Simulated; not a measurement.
# InH₂O radical (SMILES [O][InH2]): functionals against CCSD(T) at one geometry

A test off equilibrium: a structure displaced at random from a GFN2-xTB minimum is computed at several levels, and each is set against CCSD(T).

Program: an electronic-structure code, Gaussian basis. Level of theory: single points in def2-TZVPP. These are calculated values, not measurements.

Correlated methods freeze the cores. Filled d shells of the heavier atoms are correlated. Core potentials replace the inner electrons past krypton, and spin-orbit coupling is left out. Orbitals are unrestricted.

### Step 1. The starting structure

SMILES `[O][InH2]`, 4 atoms, charge 0, spin multiplicity 2.

Atoms are counted from 1 here; the program's logs count them from 0.

Bond lengths: O1–In2 1.929 Å, In2–H3 1.717 Å, In2–H4 1.804 Å. Angles: O1–In2–H3 152.3°, O1–In2–H4 85.8°, H3–In2–H4 121.9°.

Coordinates:

```xyz
4
H2InO
O    -1.79300   -0.06310   -0.36980
In    0.06200   -0.26010    0.12070
H     1.36050   -1.12060    0.84310
H     0.29930    1.35340   -0.64940
```

### Step 2. CCSD(T)/def2-TZVPP

run/in.yaml

```yaml
crystal:
  periodic: [false, false, false]
  atoms:
    - {symbol: O, position_ang: [-1.793000, -0.063100, -0.369800]}
    - {symbol: In, position_ang: [0.062000, -0.260100, 0.120700]}
    - {symbol: H, position_ang: [1.360500, -1.120600, 0.843100]}
    - {symbol: H, position_ang: [0.299300, 1.353400, -0.649400]}
basis:
  gaussian: {orbitals: def2-TZVPP}
magnetization: {spin_polarized: true, initial_magnetization: 1}
correlation: {method: ccsd_t}
scf: {omitted_lower_state_checks: [cluster_reference]}
output: {forces: true}
```

On the command line:

```
> dft run in.yaml --threads 4 --pin off --events-out ev --progress --plain --max-ram 5222MiB
```

What it wrote (excerpt; [...] marks lines left out):

```text
Functional definition: HF
  name "HF"
  cite "Fock, Z. Phys. 61, 126 (1930) doi:10.1007/BF01340294"
  parent pbe
[...]
835 factors; integrals over basis functions are off by at most 6.9e-4 eV
[...]
mean field -7216.11982525 eV, -265.1875123161 hartree, gradient 7.2e-6 eV, S^2 0.764982; 7 other end points of the search recorded, 0 dependent functions left out
5 core orbitals not correlated: weight in the atoms' cores, before any rotation towards them, 1.000 or more for the frozen orbitals, at most 0.000 for the correlated occupied ones
reference -7216.11982525 eV, -265.1875123161 hartree; 11, 10 occupied and 93, 94 virtual orbitals, 835 factors
second order -13.12143428 eV of doubles, -0.00000000 eV of singles
cycle   1  -13.13400968 eV  change   -1.3e-2 eV  update   1.1e-1
[...]
cycle  25  -13.64529869 eV  change    8.9e-9 eV  update   2.2e-7
perturbative correction -0.43466578 eV, -0.0159736727 hartree
[...]
working
Total energy: -7230.19978972 eV, -265.7049414667 hartree
Atom 0 at    -1.793000    -0.063100    -0.369800 Å, force    -1.026426    -0.368029    -0.032743 eV/Å
Atom 1 at     0.062000    -0.260100     0.120700 Å, force     1.495999     0.950946    -0.149775 eV/Å
Atom 2 at     1.360500    -1.120600     0.843100 Å, force    -0.575421    -0.075988    -0.092146 eV/Å
Atom 3 at     0.299300     1.353400    -0.649400 Å, force     0.105848    -0.506929     0.274664 eV/Å
Dipole moment:     0.434762    -0.332121     0.258107 e Å
Checks for a lower state left out: cluster_reference
```

Wall time 94 s (4 threads of Arm Neoverse V2, shared host); peak memory 1.7 GiB.

### Step 3. PBE0-D4/def2-TZVPP

Edit run/in.yaml of step 2 so:

```diff
@@ -10,4 +10,3 @@
 magnetization: {spin_polarized: true, initial_magnetization: 1}
-correlation: {method: ccsd_t}
-scf: {omitted_lower_state_checks: [cluster_reference]}
-output: {forces: true}
+hamiltonian: {xc: pbe0, dispersion: d4}
+output: {forces: true, orbitals: {seedname: orbitals}}
```

On the command line:

```
> dft run in.yaml --threads 4 --pin off --events-out ev --progress --plain --max-ram 5222MiB
```

What it wrote (excerpt; [...] marks lines left out):

```text
Functional definition: PBE0
  name "PBE0"
  cite "Adamo & Barone, J. Chem. Phys. 110, 6158 (1999) doi:10.1063/1.478522"
  cite "Perdew, Burke & Ernzerhof, Phys. Rev. Lett. 77, 3865 (1996) doi:10.1103/PhysRevLett.77.3865"
[... 1 set-up line as earlier in the session ...]
[...]
750 factors; their error is unknown
[...]
mean field -7249.16540246 eV, -266.4019148797 hartree, gradient 2.2e-5 eV, S^2 0.758870; 4 other end points of the search recorded, 0 dependent functions left out
[...]
reference -7249.16544034 eV, -266.4019162717 hartree; 16, 15 occupied and 93, 94 virtual orbitals, 750 factors
Total energy: -7249.20268367 eV, -266.4032849389 hartree
Atom 0 at    -1.793000    -0.063100    -0.369800 Å, force    -0.799719    -0.365785     0.013665 eV/Å
Atom 1 at     0.062000    -0.260100     0.120700 Å, force     1.248466     0.879015    -0.165180 eV/Å
Atom 2 at     1.360500    -1.120600     0.843100 Å, force    -0.548073    -0.077649    -0.085531 eV/Å
Atom 3 at     0.299300     1.353400    -0.649400 Å, force     0.099326    -0.435581     0.237045 eV/Å
Dipole moment:     0.461268    -0.323921     0.259601 e Å
```

Wall time 2.3 s (4 threads of Arm Neoverse V2, shared host); peak memory 0.22 GiB.

### Step 4. wB97M-V/def2-TZVPP

Edit run/in.yaml of step 3 so:

```diff
@@ -10,3 +10,3 @@
 magnetization: {spin_polarized: true, initial_magnetization: 1}
-hamiltonian: {xc: pbe0, dispersion: d4}
-output: {forces: true, orbitals: {seedname: orbitals}}
+hamiltonian: {xc: {name: wB97M-V}}
+output: {forces: true}
```

On the command line:

```
> dft run in.yaml --threads 4 --pin off --events-out ev --progress --plain --max-ram 5222MiB
```

What it wrote (excerpt; [...] marks lines left out):

```text
Functional definition: wB97M-V
  name "wB97M-V"
  cite "Mardirossian & Head-Gordon, J. Chem. Phys. 144, 214110 (2016) doi:10.1063/1.4952647"
  cite "Becke, J. Chem. Phys. 107, 8554 (1997) doi:10.1063/1.475007"
  cite "Vydrov & Van Voorhis, J. Chem. Phys. 133, 244103 (2010) doi:10.1063/1.3521275"
  # Of w^i u^j: cxij and so on, Table III.
[...]
  gx(w, u) = 1 - cx + cx01*u + cx10*w
  gss(w, u) = css00 + css04*u^4 + css10*w + css20*w^2 + css43*w^4*u^3
  gos(w, u) = cos00 + cos10*w + (cos20 + cos21*u)*w^2 + (cos60 + cos61*u)*w^6
[...]
      + integral(e_c_pw_mod_opposite_spin*gos(b97_w_opposite, b97_u_opposite)) + vv10(b, c)
693 factors; their error is unknown
156 factors; integrals over basis functions are off by at most 3.5e-5 eV
[...]
mean field -7249.17199916 eV, -266.4021573037 hartree, gradient 2.3e-5 eV, S^2 0.757957; 4 other end points of the search recorded, 0 dependent functions left out
[...]
reference -7249.17206072 eV, -266.4021595663 hartree; 16, 15 occupied and 93, 94 virtual orbitals, 693 factors
Total energy: -7249.17206072 eV, -266.4021595663 hartree
Atom 0 at    -1.793000    -0.063100    -0.369800 Å, force    -1.000087    -0.399796    -0.011035 eV/Å
Atom 1 at     0.062000    -0.260100     0.120700 Å, force     1.552064     1.022331    -0.173416 eV/Å
Atom 2 at     1.360500    -1.120600     0.843100 Å, force    -0.652009    -0.064504    -0.114718 eV/Å
Atom 3 at     0.299300     1.353400    -0.649400 Å, force     0.100032    -0.558031     0.299170 eV/Å
Dipole moment:     0.448016    -0.345821     0.267791 e Å
```

It took 11 s on 4 threads of Arm Neoverse V2, shared host; peak memory 0.41 GiB.

### Step 5. r2SCAN-D4/def2-TZVPP

Edit run/in.yaml of step 4 so:

```diff
@@ -10,3 +10,3 @@
 magnetization: {spin_polarized: true, initial_magnetization: 1}
-hamiltonian: {xc: {name: wB97M-V}}
+hamiltonian: {xc: r2scan, dispersion: d4}
 output: {forces: true}
```

On the command line:

```
> dft run in.yaml --threads 4 --pin off --events-out ev --progress --plain --max-ram 5222MiB
```

What it wrote (excerpt; [...] marks lines left out):

```text
Functional definition: r2SCAN
  name "r2SCAN"
  cite "Furness, Kaplan, Ning, Perdew & Sun, J. Phys. Chem. Lett. 11, 8208 (2020) doi:10.1021/acs.jpclett.0c02405"
  cite "Furness, Kaplan, Ning, Perdew & Sun, J. Phys. Chem. Lett. 11, 9248 (2020) doi:10.1021/acs.jpclett.0c03077"
  parent r2scan
[...]
657 factors; their error is unknown
[...]
mean field -7252.45282525 eV, -266.5227254389 hartree, gradient 3.0e-5 eV, S^2 0.761352; 2 other end points of the search recorded, 0 dependent functions left out
[...]
reference -7252.45284553 eV, -266.5227261843 hartree; 16, 15 occupied and 93, 94 virtual orbitals, 657 factors
Total energy: -7252.46239582 eV, -266.5230771507 hartree
Atom 0 at    -1.793000    -0.063100    -0.369800 Å, force    -0.620768    -0.315535     0.025583 eV/Å
Atom 1 at     0.062000    -0.260100     0.120700 Å, force     1.086363     0.724643    -0.120639 eV/Å
Atom 2 at     1.360500    -1.120600     0.843100 Å, force    -0.547600    -0.006601    -0.121891 eV/Å
Atom 3 at     0.299300     1.353400    -0.649400 Å, force     0.082005    -0.402507     0.216947 eV/Å
Dipole moment:     0.475634    -0.298665     0.249999 e Å
```

Wall time 3.1 s (4 threads of Arm Neoverse V2, shared host); peak memory 0.22 GiB.

### Step 6. PBE-D4/def2-TZVPP

Edit run/in.yaml of step 5 so:

```diff
@@ -10,3 +10,3 @@
 magnetization: {spin_polarized: true, initial_magnetization: 1}
-hamiltonian: {xc: r2scan, dispersion: d4}
+hamiltonian: {xc: pbe, dispersion: d4}
 output: {forces: true}
```

On the command line:

```
> dft run in.yaml --threads 4 --pin off --events-out ev --progress --plain --max-ram 5222MiB
```

What it wrote (excerpt; [...] marks lines left out):

```text
Functional definition: PBE
  name "PBE"
[... 2 set-up lines as earlier in the session ...]
[...]
657 factors; their error is unknown
[...]
mean field -7249.37289794 eV, -266.4095401977 hartree, gradient 2.7e-5 eV, S^2 0.757117; 4 other end points of the search recorded, 0 dependent functions left out
[...]
reference -7249.37295130 eV, -266.4095421586 hartree; 16, 15 occupied and 93, 94 virtual orbitals, 657 factors
Total energy: -7249.41759453 eV, -266.4111827673 hartree
Atom 0 at    -1.793000    -0.063100    -0.369800 Å, force    -0.540094    -0.198511    -0.017091 eV/Å
Atom 1 at     0.062000    -0.260100     0.120700 Å, force     0.802645     0.382713    -0.008659 eV/Å
Atom 2 at     1.360500    -1.120600     0.843100 Å, force    -0.340041    -0.012523    -0.073708 eV/Å
Atom 3 at     0.299300     1.353400    -0.649400 Å, force     0.077490    -0.171680     0.099457 eV/Å
Dipole moment:     0.523383    -0.246595     0.233842 e Å
```

Run time: 1.6 s. Hardware: 4 threads of Arm Neoverse V2, shared host; peak memory 0.16 GiB.

### Step 7. wB97X-V/def2-TZVPP

Edit run/in.yaml of step 6 so:

```diff
@@ -10,3 +10,3 @@
 magnetization: {spin_polarized: true, initial_magnetization: 1}
-hamiltonian: {xc: pbe, dispersion: d4}
+hamiltonian: {xc: {name: wB97X-V}}
 output: {forces: true}
```

On the command line:

```
> dft run in.yaml --threads 4 --pin off --events-out ev --progress --plain --max-ram 5222MiB
```

What it wrote (excerpt; [...] marks lines left out):

```text
Functional definition: wB97X-V
  name "wB97X-V"
  cite "Mardirossian & Head-Gordon, Phys. Chem. Chem. Phys. 16, 9904 (2014) doi:10.1039/C3CP54374A"
[... 2 set-up lines as earlier in the session ...]
[...]
      + integral(e_c_pw_opposite_spin*poly(b97_u_opposite, cos0, cos1)) + vv10(b, c)
721 factors; their error is unknown
156 factors; integrals over basis functions are off by at most 3.5e-5 eV
[...]
mean field -7250.06711251 eV, -266.4350521126 hartree, gradient 3.2e-6 eV, S^2 0.757433; 4 other end points of the search recorded, 0 dependent functions left out
[...]
reference -7250.06711022 eV, -266.4350520286 hartree; 16, 15 occupied and 93, 94 virtual orbitals, 721 factors
Total energy: -7250.06711022 eV, -266.4350520286 hartree
Atom 0 at    -1.793000    -0.063100    -0.369800 Å, force    -0.952739    -0.419760     0.008948 eV/Å
Atom 1 at     0.062000    -0.260100     0.120700 Å, force     1.481067     1.043778    -0.198928 eV/Å
Atom 2 at     1.360500    -1.120600     0.843100 Å, force    -0.641257    -0.079395    -0.104953 eV/Å
Atom 3 at     0.299300     1.353400    -0.649400 Å, force     0.112928    -0.544622     0.294934 eV/Å
Dipole moment:     0.444026    -0.350554     0.269280 e Å
```

Run time: 11 s. Hardware: 4 threads of Arm Neoverse V2, shared host; peak memory 0.38 GiB.

### Step 8. B97M-V/def2-TZVPP

Edit run/in.yaml of step 7 so:

```diff
@@ -10,3 +10,3 @@
 magnetization: {spin_polarized: true, initial_magnetization: 1}
-hamiltonian: {xc: {name: wB97X-V}}
+hamiltonian: {xc: {name: B97M-V}}
 output: {forces: true}
```

On the command line:

```
> dft run in.yaml --threads 4 --pin off --events-out ev --progress --plain --max-ram 5222MiB
```

What it wrote (excerpt; [...] marks lines left out):

```text
Functional definition: B97M-V
  name "B97M-V"
  cite "Mardirossian & Head-Gordon, J. Chem. Phys. 142, 074111 (2015) doi:10.1063/1.4907719"
[... 2 set-up lines as earlier in the session ...]
  # Of w^i u^j: cxij and so on, Table III.
[...]
  gx(w, u) = cx00 + cx01*u + cx02*u^2 + (cx10 + cx11*u)*w
  gss(w, u) = css00 + css02*u^2 + css10*w + (css32*w^3 + css42*w^4)*u^2
  gos(w, u) = cos00 + cos01*u + cos03*u^3 + cos10*w + cos32*w^3*u^2
[...]
      + integral(e_c_pw_mod_opposite_spin*gos(b97_w_opposite, b97_u_opposite)) + vv10(b, c)
657 factors; their error is unknown
[...]
mean field -7251.04167476 eV, -266.4708666149 hartree, gradient 1.0e-5 eV, S^2 0.759302; 2 other end points of the search recorded, 0 dependent functions left out
[...]
reference -7251.04175092 eV, -266.4708694137 hartree; 16, 15 occupied and 93, 94 virtual orbitals, 657 factors
Total energy: -7251.04175092 eV, -266.4708694137 hartree
Atom 0 at    -1.793000    -0.063100    -0.369800 Å, force    -0.872418    -0.331449    -0.019043 eV/Å
Atom 1 at     0.062000    -0.260100     0.120700 Å, force     1.100249     0.718128    -0.116656 eV/Å
Atom 2 at     1.360500    -1.120600     0.843100 Å, force    -0.367114    -0.145407    -0.011374 eV/Å
Atom 3 at     0.299300     1.353400    -0.649400 Å, force     0.139284    -0.241272     0.147073 eV/Å
Dipole moment:     0.423318    -0.328501     0.253855 e Å
```

Wall time 4.4 s (4 threads of Arm Neoverse V2, shared host); peak memory 0.29 GiB.

### Step 9. Comparison

```
   method  RMS force component (eV/Å)  RMS error against CCSD(T) (eV/Å)  angle to CCSD(T) forces (°)  dipole (D)
  CCSD(T)                       0.648                         reference                    reference        2.91
  PBE0-D4                       0.555                             0.103                          4.3        2.98
  wB97M-V                       0.677                             0.042                          2.6        3.01
r2SCAN-D4                       0.477                             0.185                          7.4        2.95
   PBE-D4                       0.328                             0.328                          8.7        3.00
  wB97X-V                       0.660                             0.048                          4.1        3.01
   B97M-V                       0.489                             0.178                          8.0        2.85
```

Energy less the free neutral atoms in their ground states at the same level (atoms from separate runs):

Differences are taken before rounding.

```
      method                    rung  energy less atoms (kJ/mol)  from CCSD(T) (kJ/mol)
      PBE-D4                     GGA                      -748.1                  -48.9
   r2SCAN-D4                meta-GGA                      -743.4                  -44.2
      B97M-V                meta-GGA                      -754.0                  -54.9
     PBE0-D4                  hybrid                      -705.3                   -6.1
     wB97X-V  range-separated hybrid                      -736.6                  -37.5
     wB97M-V  range-separated hybrid                      -724.4                  -25.3
Hartree-Fock            wavefunction                      -425.9                 +273.2
         MP2            wavefunction                      -667.8                  +31.4
        CCSD            wavefunction                      -681.1                  +18.1
     CCSD(T)            wavefunction                      -699.2                      0
```

What each level took, beside its miss in the forces (shared host):

```
   method   time  RMS force error (eV/Å)
  CCSD(T)   94 s                       0
  PBE0-D4  2.3 s                   0.103
  wB97M-V   11 s                   0.042
r2SCAN-D4  3.1 s                   0.185
   PBE-D4  1.6 s                   0.328
  wB97X-V   11 s                   0.048
   B97M-V  4.4 s                   0.178
```

### Step 10. Results

```
                                  quantity                                                                                          value
energy less free atoms, CCSD(T)/def2-TZVPP                                                                                  -699.2 kJ/mol
                       RMS force component                                                           0.328 to 0.677 eV/Å over the methods
                           RMS force error  PBE0-D4 0.103, wB97M-V 0.042, r2SCAN-D4 0.185, PBE-D4 0.328, wB97X-V 0.048, B97M-V 0.178 eV/Å
                    HOMO and LUMO, PBE0-D4                                                                             -7.99 and -3.33 eV
                             T1 diagnostic                                                                                          0.028
```

In words: Against CCSD(T) the functionals' energies less atoms differ by -54.9 to -6.1 kJ/mol, PBE-D4 by -48.9 kJ/mol. The reference is not at the basis limit: in triple zeta CCSD(T) underbinds, which counts against methods that bind more; the gaps are no ranking. For forces wB97M-V does best and PBE-D4 worst. Frozen-core CCSD(T) forces in triple zeta carry basis errors of their own, and this is one geometry, so small gaps rank nothing.
